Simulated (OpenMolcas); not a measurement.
# Pt⁶⁺: CASSCF and CASPT2 terms and fine-structure levels, part 3 of 4

Wanted: the level scheme of Pt⁶⁺ from active-space wave functions, then second-order correlation under several settings.

OpenMolcas 26.06; ANO-R1, X2C, active space 4 electrons in 5 orbitals (5d), orbitals: ground spin, each parity. Earlier steps stand in the parts before.

### 8 CASPT2: IPEA 0.4, sigma1 regulariser 0.4 (closed shells correlated: none)

The input, a.inp:

```
>>> COPY JOB001 $Project.JobIph
&CASPT2
Multistate=5 1 2 3 4 5
Frozen=15 19
IPEA=0.4
Sig1=0.4
MaxIter=60
WThr=0.0 0.3 0.05
PrWF=0.5
NoMix
>>> COPY JOB002 $Project.JobIph
&CASPT2
Multistate=45 1 2 3 4 5 6 7 8 9 10 11 12 13 14 15 16 17 18 19 20 21 22
23 24 25 26 27 28 29 30 31 32 33 34 35 36 37 38 39 40 41 42 43 44 45
Frozen=15 19
IPEA=0.4
Sig1=0.4
MaxIter=60
WThr=0.0 0.3 0.05
PrWF=0.5
NoMix
>>> COPY JOB003 $Project.JobIph
&CASPT2
Multistate=44 1 2 3 4 5 6 7 8 9 10 11 12 13 14 15 16 17 18 19 20 21 22
23 24 25 26 27 28 29 30 31 32 33 34 35 36 37 38 39 40 41 42 43 44
Frozen=15 19
IPEA=0.4
Sig1=0.4
MaxIter=60
WThr=0.0 0.3 0.05
PrWF=0.5
NoMix
```

The run is started by

```bash
OMP_NUM_THREADS=1 MOLCAS_MEM=2252 MOLCAS_PROJECT=a pymolcas a.inp > a.log
```

The log of the run:

```text
Orbital specifications:
      -----------------------

      Symmetry species                           1   2
                                                ag  au
      Frozen orbitals                           15  19
      Inactive orbitals                          0   0
      Active orbitals                            5   0
      Secondary orbitals                         7  10
      Deleted orbitals                           0   0
      Number of basis functions                 27  29
Type of calculation                        MS-CASPT2
      Fock operator                              state-specific
      IPEA shift                                 0.40
      Real shift                                 0.00
      Imaginary shift                            0.00
      Sigma^1 regularizer                        0.40
      The input orbitals will be transformed to quasi-canonical
Reference energy:      -18401.9117545824
      E2 (Non-variational):      -0.0205190000
      Shift correction:          -0.0000006978
      E2 (Variational):          -0.0205196977
      Total energy:          -18401.9322742802
      Residual norm:              0.0000000288
      Reference weight:           0.99542
      Contributions to the CASPT2 correlation energy
      Active & Virtual Only:         -0.0205190000
      One Inactive Excited:           0.0000000000
      Two Inactive Excited:           0.0000000000
Reference energy:      -18401.9117545824
      E2 (Non-variational):      -0.0205190221
      Shift correction:          -0.0000006961
      E2 (Variational):          -0.0205197182
      Total energy:          -18401.9322743006
      Residual norm:              0.0000000572
      Reference weight:           0.99542
      Contributions to the CASPT2 correlation energy
      Active & Virtual Only:         -0.0205190221
      One Inactive Excited:           0.0000000000
      Two Inactive Excited:           0.0000000000
::    CASPT2 Root  1     Total energy: -18401.93227428
::    CASPT2 Root  2     Total energy: -18401.93227430
::    CASPT2 Root  3     Total energy: -18401.93227430
::    CASPT2 Root  4     Total energy: -18401.93227431
::    CASPT2 Root  5     Total energy: -18401.93227430
::    MS-CASPT2 Root  1     Total energy: -18401.93227431
::    MS-CASPT2 Root  2     Total energy: -18401.93227431
::    MS-CASPT2 Root  3     Total energy: -18401.93227431
::    MS-CASPT2 Root  4     Total energy: -18401.93227429
::    MS-CASPT2 Root  5     Total energy: -18401.93227428
Orbital specifications:
      -----------------------

      Symmetry species                           1   2
                                                ag  au
      Frozen orbitals                           15  19
      Inactive orbitals                          0   0
      Active orbitals                            5   0
      Secondary orbitals                         7  10
      Deleted orbitals                           0   0
      Number of basis functions                 27  29
Type of calculation                        MS-CASPT2
      Fock operator                              state-specific
      IPEA shift                                 0.40
      Real shift                                 0.00
      Imaginary shift                            0.00
      Sigma^1 regularizer                        0.40
      The input orbitals will be transformed to quasi-canonical
Reference energy:      -18401.8166884953
      E2 (Non-variational):      -0.0193546859
      Shift correction:          -0.0000154831
      E2 (Variational):          -0.0193701689
      Total energy:          -18401.8360586642
      Residual norm:              0.0000001437
      Reference weight:           0.99534
      Contributions to the CASPT2 correlation energy
      Active & Virtual Only:         -0.0193546859
      One Inactive Excited:           0.0000000000
      Two Inactive Excited:           0.0000000000
Reference energy:      -18401.8166884953
      E2 (Non-variational):      -0.0193791126
      Shift correction:          -0.0000153730
      E2 (Variational):          -0.0193944856
      Total energy:          -18401.8360829809
      Residual norm:              0.0000001413
      Reference weight:           0.99532
      Contributions to the CASPT2 correlation energy
      Active & Virtual Only:         -0.0193791126
      One Inactive Excited:           0.0000000000
      Two Inactive Excited:           0.0000000000
::    CASPT2 Root  1     Total energy: -18401.83605866
::    CASPT2 Root  2     Total energy: -18401.83608298
::    CASPT2 Root  3     Total energy: -18401.83584154
::    CASPT2 Root  4     Total energy: -18401.83583154
::    CASPT2 Root  5     Total energy: -18401.83588641
::    CASPT2 Root  6     Total energy: -18401.83589098
::    CASPT2 Root  7     Total energy: -18401.83583799
::    CASPT2 Root  8     Total energy: -18401.83584176
::    CASPT2 Root  9     Total energy: -18401.83586188
::    CASPT2 Root 10     Total energy: -18401.83597139
::    CASPT2 Root 11     Total energy: -18401.83585021
::    CASPT2 Root 12     Total energy: -18401.83540650
::    CASPT2 Root 13     Total energy: -18401.83538404
::    CASPT2 Root 14     Total energy: -18401.83539582
::    CASPT2 Root 15     Total energy: -18401.82830376
::    CASPT2 Root 16     Total energy: -18401.82840105
::    CASPT2 Root 17     Total energy: -18401.82856311
::    CASPT2 Root 18     Total energy: -18401.82857107
::    CASPT2 Root 19     Total energy: -18401.82834348
::    CASPT2 Root 20     Total energy: -18401.82815662
::    CASPT2 Root 21     Total energy: -18401.82823504
::    CASPT2 Root 22     Total energy: -18401.81622719
::    CASPT2 Root 23     Total energy: -18401.81631606
::    CASPT2 Root 24     Total energy: -18401.81622030
::    CASPT2 Root 25     Total energy: -18401.81625913
::    CASPT2 Root 26     Total energy: -18401.81627430
::    CASPT2 Root 27     Total energy: -18401.81623848
::    CASPT2 Root 28     Total energy: -18401.81635105
::    CASPT2 Root 29     Total energy: -18401.81624543
::    CASPT2 Root 30     Total energy: -18401.81631596
Orbital specifications:
      -----------------------

      Symmetry species                           1   2
                                                ag  au
      Frozen orbitals                           15  19
      Inactive orbitals                          0   0
      Active orbitals                            5   0
      Secondary orbitals                         7  10
      Deleted orbitals                           0   0
      Number of basis functions                 27  29
Type of calculation                        MS-CASPT2
      Fock operator                              state-specific
      IPEA shift                                 0.40
      Real shift                                 0.00
      Imaginary shift                            0.00
      Sigma^1 regularizer                        0.40
      The input orbitals will be transformed to quasi-canonical
Reference energy:      -18401.7691554517
      E2 (Non-variational):      -0.0183899639
      Shift correction:          -0.0000033564
      E2 (Variational):          -0.0183933203
      Total energy:          -18401.7875487720
      Residual norm:              0.0000000924
      Reference weight:           0.99559
      Contributions to the CASPT2 correlation energy
      Active & Virtual Only:         -0.0183899639
      One Inactive Excited:           0.0000000000
      Two Inactive Excited:           0.0000000000
Reference energy:      -18401.7691554517
      E2 (Non-variational):      -0.0183868517
      Shift correction:          -0.0000032383
      E2 (Variational):          -0.0183900901
      Total energy:          -18401.7875455418
      Residual norm:              0.0000000707
      Reference weight:           0.99560
      Contributions to the CASPT2 correlation energy
      Active & Virtual Only:         -0.0183868517
      One Inactive Excited:           0.0000000000
      Two Inactive Excited:           0.0000000000
::    CASPT2 Root  1     Total energy: -18401.78754877
::    CASPT2 Root  2     Total energy: -18401.78754554
::    CASPT2 Root  3     Total energy: -18401.78759864
::    CASPT2 Root  4     Total energy: -18401.78751168
::    CASPT2 Root  5     Total energy: -18401.78760495
::    CASPT2 Root  6     Total energy: -18401.78752270
::    CASPT2 Root  7     Total energy: -18401.78754959
::    CASPT2 Root  8     Total energy: -18401.78757301
::    CASPT2 Root  9     Total energy: -18401.78754153
::    CASPT2 Root 10     Total energy: -18401.78748949
::    CASPT2 Root 11     Total energy: -18401.78746432
::    CASPT2 Root 12     Total energy: -18401.78755956
::    CASPT2 Root 13     Total energy: -18401.78761692
::    CASPT2 Root 14     Total energy: -18401.78512735
::    CASPT2 Root 15     Total energy: -18401.78532798
::    CASPT2 Root 16     Total energy: -18401.78534262
::    CASPT2 Root 17     Total energy: -18401.78553541
::    CASPT2 Root 18     Total energy: -18401.78539914
::    CASPT2 Root 19     Total energy: -18401.78542289
::    CASPT2 Root 20     Total energy: -18401.78534501
::    CASPT2 Root 21     Total energy: -18401.78524824
::    CASPT2 Root 22     Total energy: -18401.78535073
::    CASPT2 Root 23     Total energy: -18401.76740956
::    CASPT2 Root 24     Total energy: -18401.76022418
::    CASPT2 Root 25     Total energy: -18401.76037175
::    CASPT2 Root 26     Total energy: -18401.76031887
::    CASPT2 Root 27     Total energy: -18401.76037794
::    CASPT2 Root 28     Total energy: -18401.76022347
::    CASPT2 Root 29     Total energy: -18401.73082482
::    CASPT2 Root 30     Total energy: -18401.73086641
```

This run: 7.8 s of run time, 1 thread, shared host.

SS-CASPT2: lowest energy less the reference's lowest, -0.0205 hartree; reference weights 0.989 to 0.996. These are the single-state energies of the run (the lines without MS-).

The roots that group into whole terms:

| configuration | term | E (eV) | spread (cm-1) |
| --- | --- | --- | --- |
| 5d⁴ | ⁵D | 0.0000 | 0 |
| 5d⁴ | ³H | 2.622 | 55 |
| 5d⁴ | ³P(1) | 2.636 | 5 |
| 5d⁴ | ³F(1) | 2.827 | 91 |
| 5d⁴ | ³G | 3.157 | 29 |
| 5d⁴ | ³D | 3.909 | 5 |
| 5d⁴ | ¹I | 3.938 | 33 |
| 5d⁴ | ¹G(1) | 3.998 | 90 |
| 5d⁴ | ¹S | 4.486 | 0 |
| 5d⁴ | ¹D | 4.680 | 34 |
| 5d⁴ | ¹F | 5.482 | 18 |
| 5d⁴ | ³P(2) | 6.401 | 1 |
| 5d⁴ | ³F(2) | 6.406 | 45 |
| 5d⁴ | ¹G(2) | 7.354 | 187 |

Fine-structure levels, from the RASSI matrix with the averaged CASPT2 term energies on its diagonal:

| Configuration | Term | J | E (eV) | Leading % |
| --- | --- | --- | --- | --- |
| 5d⁴ | ⁵D | 0 | 0.0000 | 56 |
| 5d⁴ | ⁵D | 1 | 1.027 | 80 |
| 5d⁴ | ⁵D | 2 | 1.834 | 88 |
| 5d⁴ | ⁵D | 3 | 2.387 | 81 |
| 5d⁴ | ⁵D | 4 | 2.645 | 53 |
| 5d⁴ | ⁵D | 0 | 3.621 | 43 |
| 5d⁴ | ³H | 4 | 3.976 | 52 |
| 5d⁴ | ³G | 3 | 4.576 | 61 |
| 5d⁴ | ³F(1) | 2 | 4.637 | 59 |
| 5d⁴ | ³P(1) | 1 | 4.844 | 71 |
| 5d⁴ | ³H | 5 | 4.939 | 74 |
| 5d⁴ | ³H | 6 | 5.362 | 70 |
| 5d⁴ | ³G | 4 | 5.772 | 65 |
| 5d⁴ | ³P(1) | 2 | 5.838 | 42 |
| 5d⁴ | ³D | 3 | 6.082 | 41 |
| 5d⁴ | ³F(1) | 4 | 6.181 | 42 |
| 5d⁴ | ³F(1) | 3 | 6.740 | 38 |
| 5d⁴ | ¹D | 2 | 6.958 | 34 |
| 5d⁴ | ³G | 5 | 7.249 | 74 |
| 5d⁴ | ³D | 1 | 7.411 | 83 |
| 5d⁴ | ¹I | 6 | 7.608 | 70 |
| 5d⁴ | ³F(2) | 4 | 8.216 | 39 |

[end of part 3 of 4]

Time and hardware: 4 timed runs behind this took 7.8 to 24 s of wall time each, on one thread (processor not recorded).
